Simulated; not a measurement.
# C₆H₁₆BN: single points with varied inputs

Aim: run C₆H₁₆BN under a spread of inputs, and see what each costs and gives.

Program: an electronic-structure code, Gaussian basis. Level of theory: the settings change from run to run. These are calculated values, not measurements.

### Step 1. The relaxed structure

The geometry comes from an earlier relaxation with PBE0-D4 in a triple-zeta def2 set; it is a stationary point, not always the lowest conformer.

SMILES `BN(CC)C(C)(C)C`, 24 atoms, charge 0, spin multiplicity 1.

Atoms are counted from 1 here; the program's logs count them from 0.

Bond lengths: B1–N2 1.388 Å, B1–H9 1.200 Å, B1–H10 1.192 Å, N2–C3 1.466 Å, N2–C5 1.478 Å, C3–C4 1.518 Å, C3–H11 1.092 Å, C3–H12 1.091 Å, C4–H13 1.093 Å, C4–H14 1.092 Å, C4–H15 1.091 Å, C5–C6 1.531 Å, C5–C7 1.530 Å, C5–C8 1.522 Å, C6–H16 1.092 Å, C6–H17 1.092 Å, C6–H18 1.092 Å, C7–H19 1.092 Å and more. Angles: N2–B1–H9 117.4°, N2–B1–H10 122.5°, H9–B1–H10 120.1°, B1–N2–C3 117.8°, B1–N2–C5 126.1°, C3–N2–C5 116.1°, N2–C3–C4 113.4°, N2–C3–H11 108.3°, N2–C3–H12 109.6°, C4–C3–H11 109.2°, C4–C3–H12 109.8°, H11–C3–H12 106.2°, C3–C4–H13 110.4°, C3–C4–H14 110.2°, C3–C4–H15 111.7°, H13–C4–H14 108.2°, H13–C4–H15 108.2°, H14–C4–H15 108.1° and more.

### Step 2. r2SCANh/STO-3G

Options: a grid of angular degree 23.

in.yaml

```yaml
crystal:
  periodic: [false, false, false]
  atoms:
    - {symbol: B, position_ang: [-1.038417, -1.678295, 0.679910]}
    - {symbol: N, position_ang: [-0.158588, -0.639398, 0.411343]}
    - {symbol: C, position_ang: [0.728089, -0.197193, 1.492485]}
    - {symbol: C, position_ang: [0.028558, 0.659388, 2.532014]}
    - {symbol: C, position_ang: [0.001939, 0.053795, -0.884664]}
    - {symbol: C, position_ang: [1.362718, -0.303895, -1.487152]}
    - {symbol: C, position_ang: [-0.099544, 1.568486, -0.697183]}
    - {symbol: C, position_ang: [-1.078725, -0.369706, -1.868570]}
    - {symbol: H, position_ang: [-1.002865, -2.162277, 1.777136]}
    - {symbol: H, position_ang: [-1.807545, -2.092735, -0.130862]}
    - {symbol: H, position_ang: [1.145215, -1.082157, 1.977539]}
    - {symbol: H, position_ang: [1.575033, 0.348034, 1.072387]}
    - {symbol: H, position_ang: [0.727483, 0.946700, 3.322188]}
    - {symbol: H, position_ang: [-0.792171, 0.102889, 2.988957]}
    - {symbol: H, position_ang: [-0.383152, 1.569721, 2.093138]}
    - {symbol: H, position_ang: [2.192360, 0.005905, -0.848955]}
    - {symbol: H, position_ang: [1.488856, 0.191001, -2.452848]}
    - {symbol: H, position_ang: [1.434721, -1.382670, -1.640556]}
    - {symbol: H, position_ang: [-1.075037, 1.840911, -0.288623]}
    - {symbol: H, position_ang: [0.016788, 2.066037, -1.662310]}
    - {symbol: H, position_ang: [0.673898, 1.958584, -0.033448]}
    - {symbol: H, position_ang: [-0.947083, 0.191166, -2.796256]}
    - {symbol: H, position_ang: [-1.020688, -1.432914, -2.102883]}
    - {symbol: H, position_ang: [-2.076839, -0.161574, -1.479288]}
basis:
  gaussian: {orbitals: STO-3G, final_grid: {core_spheres: 8, valence_spheres: 7, degree: 23}}
hamiltonian: {xc: {name: r2SCANh}}
output: {forces: true}
```

On the command line:

```bash
$ dft run in.yaml --threads 4 --pin off --events-out ev --progress --plain --max-ram 66560MiB --backend cpu
```

The program printed, shortened:

```text
Functional definition: r2SCANh
  name "r2SCANh"
  cite "Bursch, Neugebauer, Ehlert & Grimme, J. Chem. Phys. 156, 134105 (2022) doi:10.1063/5.0086040"
  cite "Furness, Kaplan, Ning, Perdew & Sun, J. Phys. Chem. Lett. 11, 8208 (2020) doi:10.1021/acs.jpclett.0c02405"
  cite "Furness, Kaplan, Ning, Perdew & Sun, J. Phys. Chem. Lett. 11, 9248 (2020) doi:10.1021/acs.jpclett.0c03077"
  parent r2scan
[...]
799 factors; integrals over basis functions are off by at most 5.0e-5 eV
[...]
mean field -8541.59095374 eV, -313.8976778515 hartree, gradient 2.7e-6 eV, S^2 0.000000; 0 other end points of the search recorded, 0 dependent functions left out
[...]
reference -8541.59095900 eV, -313.8976780451 hartree; 32, 32 occupied and 24, 24 virtual orbitals, 799 factors
Total energy: -8541.59095900 eV, -313.8976780451 hartree
Atom 0 at    -1.038417    -1.678295     0.679910 Å, force    -0.593602    -0.735440     0.295061 eV/Å
Atom 1 at    -0.158588    -0.639398     0.411343 Å, force    -1.295927    -1.397651     0.251727 eV/Å
Atom 2 at     0.728089    -0.197193     1.492485 Å, force     1.243139     0.069513     0.309269 eV/Å
Atom 3 at     0.028558     0.659388     2.532014 Å, force    -0.478020     0.561523     0.717699 eV/Å
Atom 4 at     0.001939     0.053795    -0.884664 Å, force     0.170989     0.329286    -0.307148 eV/Å
Atom 5 at     1.362718    -0.303895    -1.487152 Å, force     0.972679    -0.235492    -0.431894 eV/Å
[...]
Atom 8 at    -1.002865    -2.162277     1.777136 Å, force    -0.029682     0.387298    -0.857023 eV/Å
Atom 9 at    -1.807545    -2.092735    -0.130862 Å, force     0.585428     0.313042     0.582293 eV/Å
Atom 10 at     1.145215    -1.082157     1.977539 Å, force     0.112198    -0.354957     0.260593 eV/Å
Atom 11 at     1.575033     0.348034     1.072387 Å, force     0.266573     0.250808    -0.165568 eV/Å
Atom 12 at     0.727483     0.946700     3.322188 Å, force     0.132651     0.016204     0.087479 eV/Å
Atom 13 at    -0.792171     0.102889     2.988957 Å, force    -0.141480    -0.116622     0.069421 eV/Å
Atom 14 at    -0.383152     1.569721     2.093138 Å, force    -0.045398     0.141583    -0.107485 eV/Å
Atom 15 at     2.192360     0.005905    -0.848955 Å, force     0.062569     0.060815     0.155227 eV/Å
Atom 16 at     1.488856     0.191001    -2.452848 Å, force    -0.032691     0.060497    -0.148998 eV/Å
Atom 17 at     1.434721    -1.382670    -1.640556 Å, force     0.002232    -0.176177    -0.024612 eV/Å
Atom 18 at    -1.075037     1.840911    -0.288623 Å, force    -0.156615     0.015425     0.066037 eV/Å
Atom 19 at     0.016788     2.066037    -1.662310 Å, force    -0.012364     0.040447    -0.170757 eV/Å
Atom 20 at     0.673898     1.958584    -0.033448 Å, force     0.129990    -0.028453     0.101235 eV/Å
Atom 21 at    -0.947083     0.191166    -2.796256 Å, force     0.015832     0.098300    -0.145831 eV/Å
Atom 22 at    -1.020688    -1.432914    -2.102883 Å, force     0.074559    -0.178120    -0.014978 eV/Å
Atom 23 at    -2.076839    -0.161574    -1.479288 Å, force    -0.130955     0.066128     0.096709 eV/Å
Dipole moment:     0.291287     0.372055    -0.131504 e Å
```

It took 1.2 s on 4 threads of AMD EPYC 7R13, shared host.

Largest force 1.923 eV/Å, dipole 2.36 D.

### Step 3. PBE0-DH/def2-SVPD

This run has multiplicity 3, high accuracy.

Edit in.yaml of step 2 so:

```diff
@@ -28,4 +28,6 @@
 basis:
-  gaussian: {orbitals: STO-3G, final_grid: {core_spheres: 8, valence_spheres: 7, degree: 23}}
-hamiltonian: {xc: {name: r2SCANh}}
+  gaussian: {orbitals: def2-SVPD}
+magnetization: {spin_polarized: true, initial_magnetization: 2}
+hamiltonian: {xc: {name: PBE0-DH}}
+accuracy: high
 output: {forces: true}
```

On the command line:

```bash
$ dft run in.yaml --threads 4 --pin off --events-out ev --progress --plain --max-ram 66560MiB --backend cuda --devices 0, --max-vram 37GiB
```

The program printed, shortened:

```text
Functional definition: PBE0-DH
  name "PBE0-DH"
  cite "Brémond & Adamo, J. Chem. Phys. 135, 024106 (2011) doi:10.1063/1.3604569"
  cite "Perdew, Burke & Ernzerhof, Phys. Rev. Lett. 77, 3865 (1996) doi:10.1103/PhysRevLett.77.3865"
[...]
5931 factors; integrals over basis functions are off by at most 3.2e-9 eV
[...]
mean field -8623.93348717 eV, -316.9237101416 hartree, gradient 9.2e-8 eV, S^2 2.012333; 0 other end points of the search recorded, 0 dependent functions left out
8 core orbitals not correlated: weight in the atoms' cores, before any rotation towards them, 1.000 or more for the frozen orbitals, at most 0.000 for the correlated occupied ones
reference -8623.93349049 eV, -316.9237102634 hartree; 25, 23 occupied and 255, 257 virtual orbitals, 5931 factors
second order -38.98068280 eV of doubles, -0.00000000 eV of singles
[...]
Atom 14 at    -0.383152     1.569721     2.093138 Å, force     0.009453     0.066151    -0.046563 eV/Å
Atom 15 at     2.192360     0.005905    -0.848955 Å, force     0.088465     0.046716     0.044170 eV/Å
Atom 16 at     1.488856     0.191001    -2.452848 Å, force    -0.150048     0.057757    -0.047802 eV/Å
Atom 17 at     1.434721    -1.382670    -1.640556 Å, force     0.016814    -0.112351    -0.025391 eV/Å
Atom 18 at    -1.075037     1.840911    -0.288623 Å, force    -0.089356     0.033088     0.010728 eV/Å
Atom 19 at     0.016788     2.066037    -1.662310 Å, force    -0.004352    -0.078679    -0.100006 eV/Å
Atom 20 at     0.673898     1.958584    -0.033448 Å, force     0.078798     0.059581     0.037572 eV/Å
Atom 21 at    -0.947083     0.191166    -2.796256 Å, force     0.061237     0.095723    -0.054532 eV/Å
Atom 22 at    -1.020688    -1.432914    -2.102883 Å, force     0.000098    -0.056522     0.032494 eV/Å
Atom 23 at    -2.076839    -0.161574    -1.479288 Å, force    -0.046768    -0.011968     0.028297 eV/Å
Dipole moment:     0.765637     1.051280    -0.279716 e Å
```

Run time: 16 s. Hardware: 1 × H100 (card shared with other runs) with 4 threads of AMD EPYC 7R13, shared host; peak host memory 4.5 GiB.

Largest force 8.313 eV/Å, dipole 6.39 D, ⟨S²⟩ 2.012.

### Step 4. SVWN5/STO-3G

Options: high accuracy.

Edit in.yaml of step 3 so:

```diff
@@ -28,5 +28,4 @@
 basis:
-  gaussian: {orbitals: def2-SVPD}
-magnetization: {spin_polarized: true, initial_magnetization: 2}
-hamiltonian: {xc: {name: PBE0-DH}}
+  gaussian: {orbitals: STO-3G}
+hamiltonian: {xc: {name: SVWN5}}
 accuracy: high
```

On the command line:

```bash
$ dft run in.yaml --threads 4 --pin off --events-out ev --progress --plain --max-ram 66560MiB --backend cpu
```

The program printed, shortened:

```text
Functional definition: SVWN5
  name "SVWN5"
  cite "Dirac, Proc. Camb. Phil. Soc. 26, 376 (1930) doi:10.1017/S0305004100016108"
  cite "Slater, Phys. Rev. 81, 385 (1951) doi:10.1103/PhysRev.81.385"
  cite "Vosko, Wilk & Nusair, Can. J. Phys. 58, 1200 (1980) doi:10.1139/p80-159"
[...]
1410 factors; integrals over basis functions are off by at most 5.5e-9 eV
[...]
mean field -8464.32944279 eV, -311.0583696939 hartree, gradient 6.2e-8 eV, S^2 0.000000; 0 other end points of the search recorded, 0 dependent functions left out
[...]
reference -8464.32944607 eV, -311.0583698146 hartree; 32, 32 occupied and 24, 24 virtual orbitals, 1410 factors
Total energy: -8464.32944607 eV, -311.0583698146 hartree
Atom 0 at    -1.038417    -1.678295     0.679910 Å, force    -0.497572    -0.580658     0.227329 eV/Å
[...]
Atom 14 at    -0.383152     1.569721     2.093138 Å, force    -0.115946     0.307597    -0.228319 eV/Å
Atom 15 at     2.192360     0.005905    -0.848955 Å, force     0.215630     0.137349     0.323995 eV/Å
Atom 16 at     1.488856     0.191001    -2.452848 Å, force    -0.040497     0.166058    -0.310243 eV/Å
Atom 17 at     1.434721    -1.382670    -1.640556 Å, force    -0.015304    -0.368404    -0.046668 eV/Å
Atom 18 at    -1.075037     1.840911    -0.288623 Å, force    -0.338873     0.043105     0.142491 eV/Å
Atom 19 at     0.016788     2.066037    -1.662310 Å, force     0.015343     0.105856    -0.352400 eV/Å
Atom 20 at     0.673898     1.958584    -0.033448 Å, force     0.290042     0.016419     0.267969 eV/Å
Atom 21 at    -0.947083     0.191166    -2.796256 Å, force     0.067639     0.212710    -0.301951 eV/Å
Atom 22 at    -1.020688    -1.432914    -2.102883 Å, force     0.093283    -0.393384    -0.010682 eV/Å
Atom 23 at    -2.076839    -0.161574    -1.479288 Å, force    -0.303604     0.100157     0.200474 eV/Å
Dipole moment:     0.321216     0.409082    -0.141009 e Å
```

Run time: 2.6 s. Hardware: 4 threads of AMD EPYC 7R13, shared host.

Largest force 1.727 eV/Å, dipole 2.59 D.

### Step 5. BHLYP/aug-cc-pVDZ

This run has atoms shaken by 0.03 Å, finite nuclei, D4 dispersion.

in.yaml

```yaml
crystal:
  periodic: [false, false, false]
  atoms:
    - {symbol: B, position_ang: [-1.076594, -1.708613, 0.695046]}
    - {symbol: N, position_ang: [-0.158974, -0.636912, 0.467755]}
    - {symbol: C, position_ang: [0.759493, -0.213818, 1.518525]}
    - {symbol: C, position_ang: [0.021665, 0.658349, 2.528962]}
    - {symbol: C, position_ang: [-0.039893, 0.083843, -0.865119]}
    - {symbol: C, position_ang: [1.339551, -0.268735, -1.524493]}
    - {symbol: C, position_ang: [-0.075342, 1.571377, -0.668254]}
    - {symbol: C, position_ang: [-1.102007, -0.393512, -1.836747]}
    - {symbol: H, position_ang: [-1.040941, -2.141325, 1.797222]}
    - {symbol: H, position_ang: [-1.809719, -2.130459, -0.133917]}
    - {symbol: H, position_ang: [1.138233, -1.083976, 1.953459]}
    - {symbol: H, position_ang: [1.591866, 0.349487, 1.026186]}
    - {symbol: H, position_ang: [0.704210, 0.926537, 3.337763]}
    - {symbol: H, position_ang: [-0.779424, 0.131074, 2.932389]}
    - {symbol: H, position_ang: [-0.345139, 1.573290, 2.110493]}
    - {symbol: H, position_ang: [2.157662, -0.017955, -0.893219]}
    - {symbol: H, position_ang: [1.550116, 0.200764, -2.459646]}
    - {symbol: H, position_ang: [1.372030, -1.321096, -1.654221]}
    - {symbol: H, position_ang: [-1.028554, 1.824234, -0.329641]}
    - {symbol: H, position_ang: [-0.003567, 2.070156, -1.676766]}
    - {symbol: H, position_ang: [0.665892, 1.972147, -0.056836]}
    - {symbol: H, position_ang: [-0.951400, 0.225053, -2.795792]}
    - {symbol: H, position_ang: [-1.069345, -1.429929, -2.082932]}
    - {symbol: H, position_ang: [-2.079872, -0.186894, -1.469060]}
basis:
  gaussian: {orbitals: aug-cc-pVDZ, nuclear_model: gaussian}
hamiltonian: {xc: {name: BHLYP}, dispersion: d4}
output: {forces: true}
```

On the command line:

```bash
$ dft run in.yaml --threads 4 --pin off --events-out ev --progress --plain --max-ram 66560MiB --backend cuda --devices 0, --max-vram 37GiB
```

The program printed, shortened:

```text
Functional definition: BHLYP
  name "BHLYP"
  cite "Becke, J. Chem. Phys. 98, 1372 (1993) doi:10.1063/1.464304"
  cite "Becke, Phys. Rev. A 38, 3098 (1988) doi:10.1103/PhysRevA.38.3098"
  cite "Lee, Yang & Parr, Phys. Rev. B 37, 785 (1988) doi:10.1103/PhysRevB.37.785"
[...]
3228 factors; integrals over basis functions are off by at most 6.6e-4 eV
[...]
mean field -8645.07067599 eV, -317.7004875033 hartree, gradient 4.3e-5 eV, S^2 0.000000; 0 other end points of the search recorded, 0 dependent functions left out
[...]
reference -8645.07100465 eV, -317.7004995812 hartree; 32, 32 occupied and 296, 296 virtual orbitals, 3228 factors
Total energy: -8645.73976512 eV, -317.7250760753 hartree
Atom 0 at    -1.076594    -1.708613     0.695046 Å, force     1.409381     1.495162    -0.004588 eV/Å
Atom 1 at    -0.158974    -0.636912     0.467755 Å, force    -1.234035    -0.926771    -1.719200 eV/Å
[...]
Atom 14 at    -0.345139     1.573290     2.110493 Å, force    -0.196061     0.480482    -0.459474 eV/Å
Atom 15 at     2.157662    -0.017955    -0.893219 Å, force     0.718239     0.307908     0.737187 eV/Å
Atom 16 at     1.550116     0.200764    -2.459646 Å, force    -0.375432     0.520313    -0.771747 eV/Å
Atom 17 at     1.372030    -1.321096    -1.654221 Å, force     0.110789    -1.138341    -0.291370 eV/Å
Atom 18 at    -1.028554     1.824234    -0.329641 Å, force    -1.640391     0.730679     0.982355 eV/Å
Atom 19 at    -0.003567     2.070156    -1.676766 Å, force     0.177624    -0.489524     0.957515 eV/Å
Atom 20 at     0.665892     1.972147    -0.056836 Å, force     1.299685     0.508484     1.122793 eV/Å
Atom 21 at    -0.951400     0.225053    -2.795792 Å, force    -0.346879    -1.071397     1.328094 eV/Å
Atom 22 at    -1.069345    -1.429929    -2.082932 Å, force     0.356334    -0.713450    -0.124664 eV/Å
Atom 23 at    -2.079872    -0.186894    -1.469060 Å, force    -0.912255     0.255748     0.271377 eV/Å
Dipole moment:     0.208580     0.266094    -0.099368 e Å
```

Wall time 3 s (1 × H100 (card shared with other runs) with 4 threads of AMD EPYC 7R13, shared host).

Largest force 3.115 eV/Å, dipole 1.69 D.

### Step 6. BLYP/def2-TZVP

Options: D4 dispersion, high accuracy.

in.yaml

```yaml
crystal:
  periodic: [false, false, false]
  atoms:
    - {symbol: B, position_ang: [-1.038417, -1.678295, 0.679910]}
    - {symbol: N, position_ang: [-0.158588, -0.639398, 0.411343]}
    - {symbol: C, position_ang: [0.728089, -0.197193, 1.492485]}
    - {symbol: C, position_ang: [0.028558, 0.659388, 2.532014]}
    - {symbol: C, position_ang: [0.001939, 0.053795, -0.884664]}
    - {symbol: C, position_ang: [1.362718, -0.303895, -1.487152]}
    - {symbol: C, position_ang: [-0.099544, 1.568486, -0.697183]}
    - {symbol: C, position_ang: [-1.078725, -0.369706, -1.868570]}
    - {symbol: H, position_ang: [-1.002865, -2.162277, 1.777136]}
    - {symbol: H, position_ang: [-1.807545, -2.092735, -0.130862]}
    - {symbol: H, position_ang: [1.145215, -1.082157, 1.977539]}
    - {symbol: H, position_ang: [1.575033, 0.348034, 1.072387]}
    - {symbol: H, position_ang: [0.727483, 0.946700, 3.322188]}
    - {symbol: H, position_ang: [-0.792171, 0.102889, 2.988957]}
    - {symbol: H, position_ang: [-0.383152, 1.569721, 2.093138]}
    - {symbol: H, position_ang: [2.192360, 0.005905, -0.848955]}
    - {symbol: H, position_ang: [1.488856, 0.191001, -2.452848]}
    - {symbol: H, position_ang: [1.434721, -1.382670, -1.640556]}
    - {symbol: H, position_ang: [-1.075037, 1.840911, -0.288623]}
    - {symbol: H, position_ang: [0.016788, 2.066037, -1.662310]}
    - {symbol: H, position_ang: [0.673898, 1.958584, -0.033448]}
    - {symbol: H, position_ang: [-0.947083, 0.191166, -2.796256]}
    - {symbol: H, position_ang: [-1.020688, -1.432914, -2.102883]}
    - {symbol: H, position_ang: [-2.076839, -0.161574, -1.479288]}
basis:
  gaussian: {orbitals: def2-TZVP}
hamiltonian: {xc: {name: BLYP}, dispersion: d4}
accuracy: high
output: {forces: true}
```

The command is unchanged.

The program printed, shortened:

```text
Functional definition: BLYP
  name "BLYP"
  cite "Becke, Phys. Rev. A 38, 3098 (1988) doi:10.1103/PhysRevA.38.3098"
  cite "Lee, Yang & Parr, Phys. Rev. B 37, 785 (1988) doi:10.1103/PhysRevB.37.785"
[...]
6683 factors; integrals over basis functions are off by at most 4.9e-8 eV
[...]
mean field -8648.20419294 eV, -317.8156421271 hartree, gradient 3.6e-8 eV, S^2 0.000000; 0 other end points of the search recorded, 0 dependent functions left out
[...]
reference -8648.20427130 eV, -317.8156450068 hartree; 32, 32 occupied and 312, 312 virtual orbitals, 6683 factors
Total energy: -8649.53627994 eV, -317.8645954217 hartree
Atom 0 at    -1.038417    -1.678295     0.679910 Å, force    -0.301675    -0.359502     0.082897 eV/Å
Atom 1 at    -0.158588    -0.639398     0.411343 Å, force    -0.184964    -0.226763     0.046342 eV/Å
[...]
Atom 14 at    -0.383152     1.569721     2.093138 Å, force    -0.068985     0.146919    -0.044648 eV/Å
Atom 15 at     2.192360     0.005905    -0.848955 Å, force     0.136435     0.037420     0.079190 eV/Å
Atom 16 at     1.488856     0.191001    -2.452848 Å, force     0.043158     0.064799    -0.152937 eV/Å
Atom 17 at     1.434721    -1.382670    -1.640556 Å, force     0.032061    -0.168740    -0.030312 eV/Å
Atom 18 at    -1.075037     1.840911    -0.288623 Å, force    -0.139718     0.062861     0.063891 eV/Å
Atom 19 at     0.016788     2.066037    -1.662310 Å, force     0.013839     0.101311    -0.136525 eV/Å
Atom 20 at     0.673898     1.958584    -0.033448 Å, force     0.094158     0.081542     0.078097 eV/Å
Atom 21 at    -0.947083     0.191166    -2.796256 Å, force    -0.003326     0.073081    -0.155099 eV/Å
Atom 22 at    -1.020688    -1.432914    -2.102883 Å, force    -0.012064    -0.146043    -0.052528 eV/Å
Atom 23 at    -2.076839    -0.161574    -1.479288 Å, force    -0.156311     0.023892     0.031739 eV/Å
Dipole moment:     0.270082     0.329178    -0.122487 e Å
```

It took 10 s on 1 × H100 (card shared with other runs) with 4 threads of AMD EPYC 7R13, shared host; peak host memory 1.6 GiB.

Largest force 0.481 eV/Å, dipole 2.13 D.

(Continued in part 2 of 2.)
